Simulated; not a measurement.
# BGePH+ (singlet): correlated methods under varied settings

Aim: run BGePH+ (singlet) at one geometry under a spread of methods and options, and see what each costs and gives.

The runs use an electronic-structure code, Gaussian basis; the settings change from run to run.

18 further runs of the same task are left out: 13 that didn't finish, 5 set aside as unsound or not needed.

### Step 1. The geometry

The geometry is a PBE0/def2-TZVP stationary point (not a proven minimum) of the parent state, kept for this charge and spin. No spin-orbit coupling is included. The filled d shell of Ge may be among the frozen orbitals whatever the setting's name suggests; the logs give the count.

4 atoms, charge 1, spin multiplicity 1.

Atoms are counted from 1 here; the program's logs count them from 0.

Bond lengths: B1–Ge2 2.043 Å, B1–P3 1.739 Å, Ge2–P3 2.391 Å, Ge2–H4 1.566 Å. Angles: Ge2–B1–P3 78.0°, B1–Ge2–P3 45.3°, B1–Ge2–H4 131.9°, P3–Ge2–H4 86.6°, B1–P3–Ge2 56.7°.

### Step 2. CISD/cc-pVDZ

in.yaml reads:

```yaml
crystal:
  periodic: [false, false, false]
  atoms:
    - {symbol: B, position_ang: [0.000000, -1.246974, -0.805916]}
    - {symbol: Ge, position_ang: [0.000000, 0.033178, 0.785825]}
    - {symbol: P, position_ang: [0.000000, 0.305475, -1.589983]}
    - {symbol: H, position_ang: [0.000000, 1.596606, 0.871290]}
basis:
  gaussian: {orbitals: cc-pVDZ}
total_charge: 1
correlation: {active_space: {ras: {orbitals: [6, 0, 38], electrons: 12, max_holes: 2, max_particles: 2}, fixed_orbitals: true}}
accuracy: high
```

Launch:

```
$ dft run in.yaml --threads 1 --pin off --events-out ev --progress --plain --max-ram 2393MiB
```

Standard output:

```text
Functional definition: HF
  name "HF"
  cite "Fock, Z. Phys. 61, 126 (1930) doi:10.1007/BF01340294"
  parent pbe
  exchange = exact_x
  correlation = 0
1389 factors; integrals over basis functions are off by at most 4.4e-9 eV
mean field evaluation 1: about -66418.7864 eV, gradient 2.0e1 eV
mean field evaluation 2: about -66418.8547 eV, gradient 2.0e1 eV
mean field evaluation 4: about -66420.6372 eV, gradient 2.6e0 eV
mean field evaluation 8: about -66420.7151 eV, gradient 2.0e-1 eV
mean field evaluation 16: about -66420.7157 eV, gradient 2.4e-8 eV
mean field evaluation 32: about -66420.6811 eV, gradient 2.4e0 eV
mean field -66420.71573555 eV, -2440.9162817032 hartree, gradient 2.4e-8 eV, S^2 0.000000; 1 other end points of the search recorded, 0 dependent functions left out
reference -66420.71573555 eV, -2440.9162817032 hartree; 26, 26 occupied and 38, 38 virtual orbitals, 1389 factors
state -66427.95984007 eV, -2441.1824976343 hartree
Total energy: -66427.95984007 eV, -2441.1824976343 hartree
```

Run time: 10 s. Hardware: 1 thread of Intel Xeon at 2.50GHz, shared host.

From the report: 38,785 determinants.

### Step 3. HF/6-31G

in.yaml, as its differences from that of step 2:

```diff
@@ -8,5 +8,6 @@
 basis:
-  gaussian: {orbitals: cc-pVDZ}
+  gaussian: {orbitals: 6-31G}
 total_charge: 1
-correlation: {active_space: {ras: {orbitals: [6, 0, 38], electrons: 12, max_holes: 2, max_particles: 2}, fixed_orbitals: true}}
-accuracy: high
+magnetization: {spin_polarized: false}
+hamiltonian: {xc: hf}
+output: {forces: true, orbitals: {seedname: orbitals}}
```

Same command.

Standard output, cut to the lines that bear on the results:

```text
Functional definition: HF
  name "HF"
  cite "Fock, Z. Phys. 61, 126 (1930) doi:10.1007/BF01340294"
  parent pbe
[...]
548 factors; integrals over basis functions are off by at most 4.2e-4 eV
[...]
mean field -66410.01747948 eV, -2440.5231280443 hartree, gradient 2.3e-5 eV, S^2 0.000000; 0 other end points of the search recorded, 0 dependent functions left out
[...]
reference -66410.01747948 eV, -2440.5231280443 hartree; 26, 26 occupied and 27, 27 virtual orbitals, 548 factors
Total energy: -66410.01747948 eV, -2440.5231280443 hartree
Atom 0 at     0.000000    -1.246974    -0.805916 Å, force     0.000000     1.388898     1.756045 eV/Å
Atom 1 at     0.000000     0.033178     0.785825 Å, force     0.000000    -0.107222    -0.745322 eV/Å
Atom 2 at     0.000000     0.305475    -1.589983 Å, force    -0.000000    -0.524390    -2.167528 eV/Å
Atom 3 at     0.000000     1.596606     0.871290 Å, force     0.000000    -0.757286     1.156805 eV/Å
Dipole moment:     0.000000    -0.165643     0.298460 e Å
```

Run time: 3.5 s. Hardware: 1 thread of Intel Xeon at 2.50GHz, shared host.

### Step 4. CISD/6-31G

in.yaml, as its differences from that of step 3:

```diff
@@ -10,4 +10,3 @@
 total_charge: 1
-magnetization: {spin_polarized: false}
-hamiltonian: {xc: hf}
-output: {forces: true, orbitals: {seedname: orbitals}}
+correlation: {active_space: {ras: {orbitals: [6, 0, 27], electrons: 12, max_holes: 2, max_particles: 2}, fixed_orbitals: true}}
+output: {forces: true}
```

The command is unchanged.

Standard output, cut to the lines that bear on the results:

```text
Functional definition: HF
  name "HF"
  cite "Fock, Z. Phys. 61, 126 (1930) doi:10.1007/BF01340294"
  parent pbe
[...]
548 factors; integrals over basis functions are off by at most 4.2e-4 eV
[...]
mean field -66410.01747948 eV, -2440.5231280443 hartree, gradient 3.0e-6 eV, S^2 0.000000; 1 other end points of the search recorded, 0 dependent functions left out
reference -66410.01747948 eV, -2440.5231280443 hartree; 26, 26 occupied and 27, 27 virtual orbitals, 548 factors
state -66415.12645818 eV, -2440.7108795486 hartree
[...]
Total energy: -66415.12645818 eV, -2440.7108795486 hartree
Atom 0 at     0.000000    -1.246974    -0.805916 Å, force     0.000000     0.348381     1.955203 eV/Å
Atom 1 at     0.000000     0.033178     0.785825 Å, force     0.000000    -0.440147    -0.244076 eV/Å
Atom 2 at     0.000000     0.305475    -1.589983 Å, force    -0.000000     0.427153    -2.772880 eV/Å
Atom 3 at     0.000000     1.596606     0.871290 Å, force     0.000000    -0.335386     1.061753 eV/Å
Dipole moment:     0.000000    -0.065363     0.250395 e Å
```

Run time: 7.5 s. Hardware: 1 thread of Intel Xeon at 2.50GHz, shared host.

From the report: 20,309 determinants.

### Step 5. MRCISD+Q(relaxed)(2,5)/STO-3G

in.yaml reads:

```yaml
crystal:
  periodic: [false, false, false]
  atoms:
    - {symbol: B, position_ang: [0.000000, -1.246974, -0.805916]}
    - {symbol: Ge, position_ang: [0.000000, 0.033178, 0.785825]}
    - {symbol: P, position_ang: [0.000000, 0.305475, -1.589983]}
    - {symbol: H, position_ang: [0.000000, 1.596606, 0.871290]}
basis:
  gaussian: {orbitals: STO-3G}
total_charge: 1
correlation: {method: fic_mrcisd_q_relaxed, electrons: outside_noble_gas, active_space: {window: {electrons: 2, orbitals: 5}}}
accuracy: high
scf: {lower_state_search: light}
```

Launched as before.

Standard output, cut to the lines that bear on the results:

```text
Functional definition: HF
  name "HF"
  cite "Fock, Z. Phys. 61, 126 (1930) doi:10.1007/BF01340294"
  parent pbe
[...]
536 factors; integrals over basis functions are off by at most 6.3e-9 eV
[...]
mean field -65667.72291717 eV, -2413.2443060247 hartree, gradient 6.7e-8 eV, S^2 0.000000; 1 other end points of the search recorded, 0 dependent functions left out; unrestricted orbitals would lower it
reference -65667.72291717 eV, -2413.2443060247 hartree; 26, 26 occupied and 7, 7 virtual orbitals, 536 factors
state -65668.84254053 eV, -2413.2854514244 hartree
contracted CI cycle   1: correlation 0.00000000 eV, 0.0000000000 hartree, residual 1.21e1 eV
contracted CI cycle   2: correlation -3.70632103 eV, -0.1362047855 hartree, residual 3.19e0 eV
contracted CI cycle   3: correlation -4.05003562 eV, -0.1488360640 hartree, residual 1.32e0 eV
contracted CI cycle   4: correlation -4.10304131 eV, -0.1507839870 hartree, residual 6.60e-1 eV
[...]
contracted CI cycle  14: correlation -4.15715356 eV, -0.1527725755 hartree, residual 6.21e-4 eV
contracted CI cycle  15: correlation -4.15715357 eV, -0.1527725760 hartree, residual 3.08e-4 eV
contracted CI cycle  16: correlation -4.15715358 eV, -0.1527725762 hartree, residual 1.47e-4 eV
contracted CI cycle  17: correlation -4.15715358 eV, -0.1527725762 hartree, residual 7.20e-5 eV
contracted CI cycle  18: correlation -4.15715358 eV, -0.1527725762 hartree, residual 3.45e-5 eV
contracted CI cycle  19: correlation -4.15715358 eV, -0.1527725762 hartree, residual 1.63e-5 eV
contracted CI cycle  20: correlation -4.15715358 eV, -0.1527725762 hartree, residual 7.56e-6 eV
state -65668.69065668 eV, -2413.2798697959 hartree; corrected -65673.59724187 eV, -2413.4601834756 hartree
state -65668.69065668 eV, -2413.2798697959 hartree; corrected -65673.59724187 eV, -2413.4601834756 hartree
WARN: the results are in doubt because another end's mean lies 0.152 eV lower, and its corrected mean 0.026 eV higher
Total energy: -65673.59724187 eV, -2413.4601834756 hartree
In doubt: another end's mean lies 0.152 eV lower, and its corrected mean 0.026 eV higher
```

Run time: 17 s. Hardware: 1 thread of Intel Xeon at 2.50GHz, shared host.

From the report: 25 determinants; active occupations 1.84, 0.15, 0.01, 0.00, 0.00. Mind the lines of doubt at the end of the log.

### Step 6. BCCD(T) on RHF/cc-pVDZ

in.yaml, as its differences from that of step 5:

```diff
@@ -8,6 +8,6 @@
 basis:
-  gaussian: {orbitals: STO-3G}
+  gaussian: {orbitals: cc-pVDZ}
 total_charge: 1
-correlation: {method: fic_mrcisd_q_relaxed, electrons: outside_noble_gas, active_space: {window: {electrons: 2, orbitals: 5}}}
+magnetization: {spin_polarized: false}
+correlation: {method: bccd_t, electrons: valence}
 accuracy: high
-scf: {lower_state_search: light}
```

Same command.

Standard output, cut to the lines that bear on the results:

```text
Functional definition: HF
  name "HF"
  cite "Fock, Z. Phys. 61, 126 (1930) doi:10.1007/BF01340294"
  parent pbe
[...]
1389 factors; integrals over basis functions are off by at most 4.4e-9 eV
[...]
mean field -66420.71573555 eV, -2440.9162817032 hartree, gradient 2.4e-8 eV, S^2 0.000000; 1 other end points of the search recorded, 0 dependent functions left out; unrestricted orbitals would lower it
[...]
15 core orbitals not correlated: weight in the atoms' cores, before any rotation towards them, 1.000 or more for the frozen orbitals, at most 0.000 for the correlated occupied ones
reference -66420.71573555 eV, -2440.9162817032 hartree; 11, 11 occupied and 38, 38 virtual orbitals, 1389 factors
second order -8.17700418 eV of doubles, -0.00000000 eV of singles
cycle   1  -8.21708231 eV  change   -4.0e-2 eV  update   1.3e-1
[...]
cycle  29  -8.74618950 eV  change   9.3e-10 eV  update   1.8e-9
perturbative correction -0.73665231 eV, -0.0270714731 hartree
Total energy: -66430.19857735 eV, -2441.2647697120 hartree
```

Run time: 19 s. Hardware: 1 thread of Intel Xeon at 2.50GHz, shared host.

From the report: correlation -9.4828 eV; largest double amplitude 0.14.

### Step 7. BCCD/cc-pVDZ

in.yaml, as its differences from that of step 6:

```diff
@@ -11,3 +11,3 @@
 magnetization: {spin_polarized: false}
-correlation: {method: bccd_t, electrons: valence}
-accuracy: high
+hamiltonian: {xc: {name: B3LYP}}
+correlation: {method: bccd, electrons: outside_noble_gas}
```

The command is unchanged.

Standard output, cut to the lines that bear on the results:

```text
Functional definition: B3LYP
  name "B3LYP"
  cite "Stephens, Devlin, Chabalowski & Frisch, J. Phys. Chem. 98, 11623 (1994) doi:10.1021/j100096a001"
  cite "Becke, Phys. Rev. A 38, 3098 (1988) doi:10.1103/PhysRevA.38.3098"
  cite "Lee, Yang & Parr, Phys. Rev. B 37, 785 (1988) doi:10.1103/PhysRevB.37.785"
  cite "Vosko, Wilk & Nusair, Can. J. Phys. 58, 1200 (1980) doi:10.1139/p80-159"
[...]
696 factors; integrals over basis functions are off by at most 1.0e-3 eV
[...]
mean field -66488.79005456 eV, -2443.4179667846 hartree, gradient 7.2e-6 eV, S^2 0.000000; 0 other end points of the search recorded, 0 dependent functions left out; unrestricted orbitals would lower it
[...]
unrestricted determinant -66421.43321708 eV, -2440.9426486634 hartree, S^2 1.0115
20 core orbitals not correlated: weight in the atoms' cores, before any rotation towards them, 0.999 or more for the frozen orbitals, at most 0.000 for the correlated occupied ones
reference -66420.02416987 eV, -2440.8908671334 hartree; 6, 6 occupied and 38, 38 virtual orbitals, 696 factors
second order -8.30403804 eV of doubles, -0.35109754 eV of singles
cycle   1  -8.10530463 eV  change    5.4e-1 eV  update   1.5e-1
[...]
cycle  15  -8.70393049 eV  change    9.0e-6 eV  update   6.0e-6
WARN: the results are in doubt because among natural orbitals full CI differs from the method by -0.122 eV
Total energy: -66428.72810036 eV, -2441.2107306790 hartree
In doubt: among natural orbitals full CI differs from the method by -0.122 eV
```

It took 11 s on 1 thread of Intel Xeon at 2.50GHz, shared host.

From the report: correlation -8.7039 eV; largest double amplitude 0.14. Mind the lines of doubt at the end of the log.

### Step 8. CCSD(T) on RHF/cc-pVDZ

in.yaml, as its differences from that of step 7:

```diff
@@ -11,3 +11,3 @@
 magnetization: {spin_polarized: false}
-hamiltonian: {xc: {name: B3LYP}}
-correlation: {method: bccd, electrons: outside_noble_gas}
+correlation: {method: ccsd_t, electrons: outside_noble_gas, diis_vectors: 4}
+output: {forces: true}
```

Launched as before.

Standard output, cut to the lines that bear on the results:

```text
Functional definition: HF
  name "HF"
  cite "Fock, Z. Phys. 61, 126 (1930) doi:10.1007/BF01340294"
  parent pbe
[...]
696 factors; integrals over basis functions are off by at most 1.0e-3 eV
[...]
mean field -66420.71559927 eV, -2440.9162766951 hartree, gradient 2.6e-6 eV, S^2 0.000000; 1 other end points of the search recorded, 0 dependent functions left out; unrestricted orbitals would lower it
[...]
20 core orbitals not correlated: weight in the atoms' cores, before any rotation towards them, 1.000 or more for the frozen orbitals, at most 0.000 for the correlated occupied ones
reference -66420.71559927 eV, -2440.9162766951 hartree; 6, 6 occupied and 38, 38 virtual orbitals, 696 factors
second order -7.64619678 eV of doubles, -0.00000000 eV of singles
cycle   1  -7.73705680 eV  change   -9.1e-2 eV  update   1.3e-1
[...]
cycle  19  -8.28515709 eV  change   -2.8e-7 eV  update   1.1e-6
perturbative correction -0.65965135 eV, -0.0242417402 hartree
[...]
Total energy: -66429.66040771 eV, -2441.2449923423 hartree
Atom 0 at     0.000000    -1.246974    -0.805916 Å, force    -0.000000     0.218696     1.672225 eV/Å
Atom 1 at     0.000000     0.033178     0.785825 Å, force     0.000000    -0.271548    -0.726104 eV/Å
Atom 2 at     0.000000     0.305475    -1.589983 Å, force    -0.000000     0.354259    -1.862224 eV/Å
Atom 3 at     0.000000     1.596606     0.871290 Å, force     0.000000    -0.301407     0.916103 eV/Å
Dipole moment:     0.000000    -0.029048     0.124041 e Å
```

It took 13 s on 1 thread of Intel Xeon at 2.50GHz, shared host.

From the report: correlation -8.9448 eV; T1 0.034; largest double amplitude 0.14.

### Step 9. HF/cc-pVDZ

in.yaml, as its differences from that of step 8:

```diff
@@ -11,3 +11,4 @@
 magnetization: {spin_polarized: false}
-correlation: {method: ccsd_t, electrons: outside_noble_gas, diis_vectors: 4}
-output: {forces: true}
+hamiltonian: {xc: hf}
+accuracy: high
+output: {orbitals: {seedname: orbitals}}
```

Same command.

Standard output:

```text
Functional definition: HF
  name "HF"
  cite "Fock, Z. Phys. 61, 126 (1930) doi:10.1007/BF01340294"
  parent pbe
  exchange = exact_x
  correlation = 0
1389 factors; integrals over basis functions are off by at most 4.4e-9 eV
mean field evaluation 1: about -66418.7864 eV, gradient 2.0e1 eV
mean field evaluation 2: about -66418.8547 eV, gradient 2.0e1 eV
mean field evaluation 4: about -66420.6372 eV, gradient 2.6e0 eV
mean field evaluation 8: about -66420.7151 eV, gradient 2.0e-1 eV
mean field evaluation 16: about -66420.7157 eV, gradient 2.4e-8 eV
mean field evaluation 32: about -66420.7155 eV, gradient 1.1e-1 eV
mean field -66420.71573555 eV, -2440.9162817032 hartree, gradient 2.4e-8 eV, S^2 0.000000; 0 other end points of the search recorded, 0 dependent functions left out
reference -66420.71573555 eV, -2440.9162817032 hartree; 26, 26 occupied and 38, 38 virtual orbitals, 1389 factors
Total energy: -66420.71573555 eV, -2440.9162817032 hartree
```

Run time: 7 s. Hardware: 1 thread of Intel Xeon at 2.50GHz, shared host.

### Step 10. The runs in one table

 † marks a result that the program doubts.

```tsv
level	correlated	functions	energy (eV)	time
CISD/cc-pVDZ	outside noble gas	64	-66427.9598	10 s
HF/6-31G		53	-66410.0175	3.5 s
CISD/6-31G	outside noble gas	53	-66415.1265	7.5 s
MRCISD+Q(relaxed)(2,5)/STO-3G †	outside noble gas	33	-65673.5972	17 s
BCCD(T) on RHF/cc-pVDZ	valence	64	-66430.1986	19 s
BCCD/cc-pVDZ (on B3LYP orbitals) †	outside noble gas	64	-66428.7281	11 s
CCSD(T) on RHF/cc-pVDZ	outside noble gas	64	-66429.6604	13 s
HF/cc-pVDZ		64	-66420.7157	7 s
```

### Step 11. What came out

| quantity | value |
| --- | --- |
| runs | 8 |
| quickest | HF/6-31G, 3.5 s |
| slowest | BCCD(T) on RHF/cc-pVDZ, 19 s |

**Reading.** Total energies in different bases, with other cores or another treatment of relativity can't be set against each other. BCCD(T) on RHF/cc-pVDZ took 6 times as long as HF/6-31G; the jobs differ in more than the method.
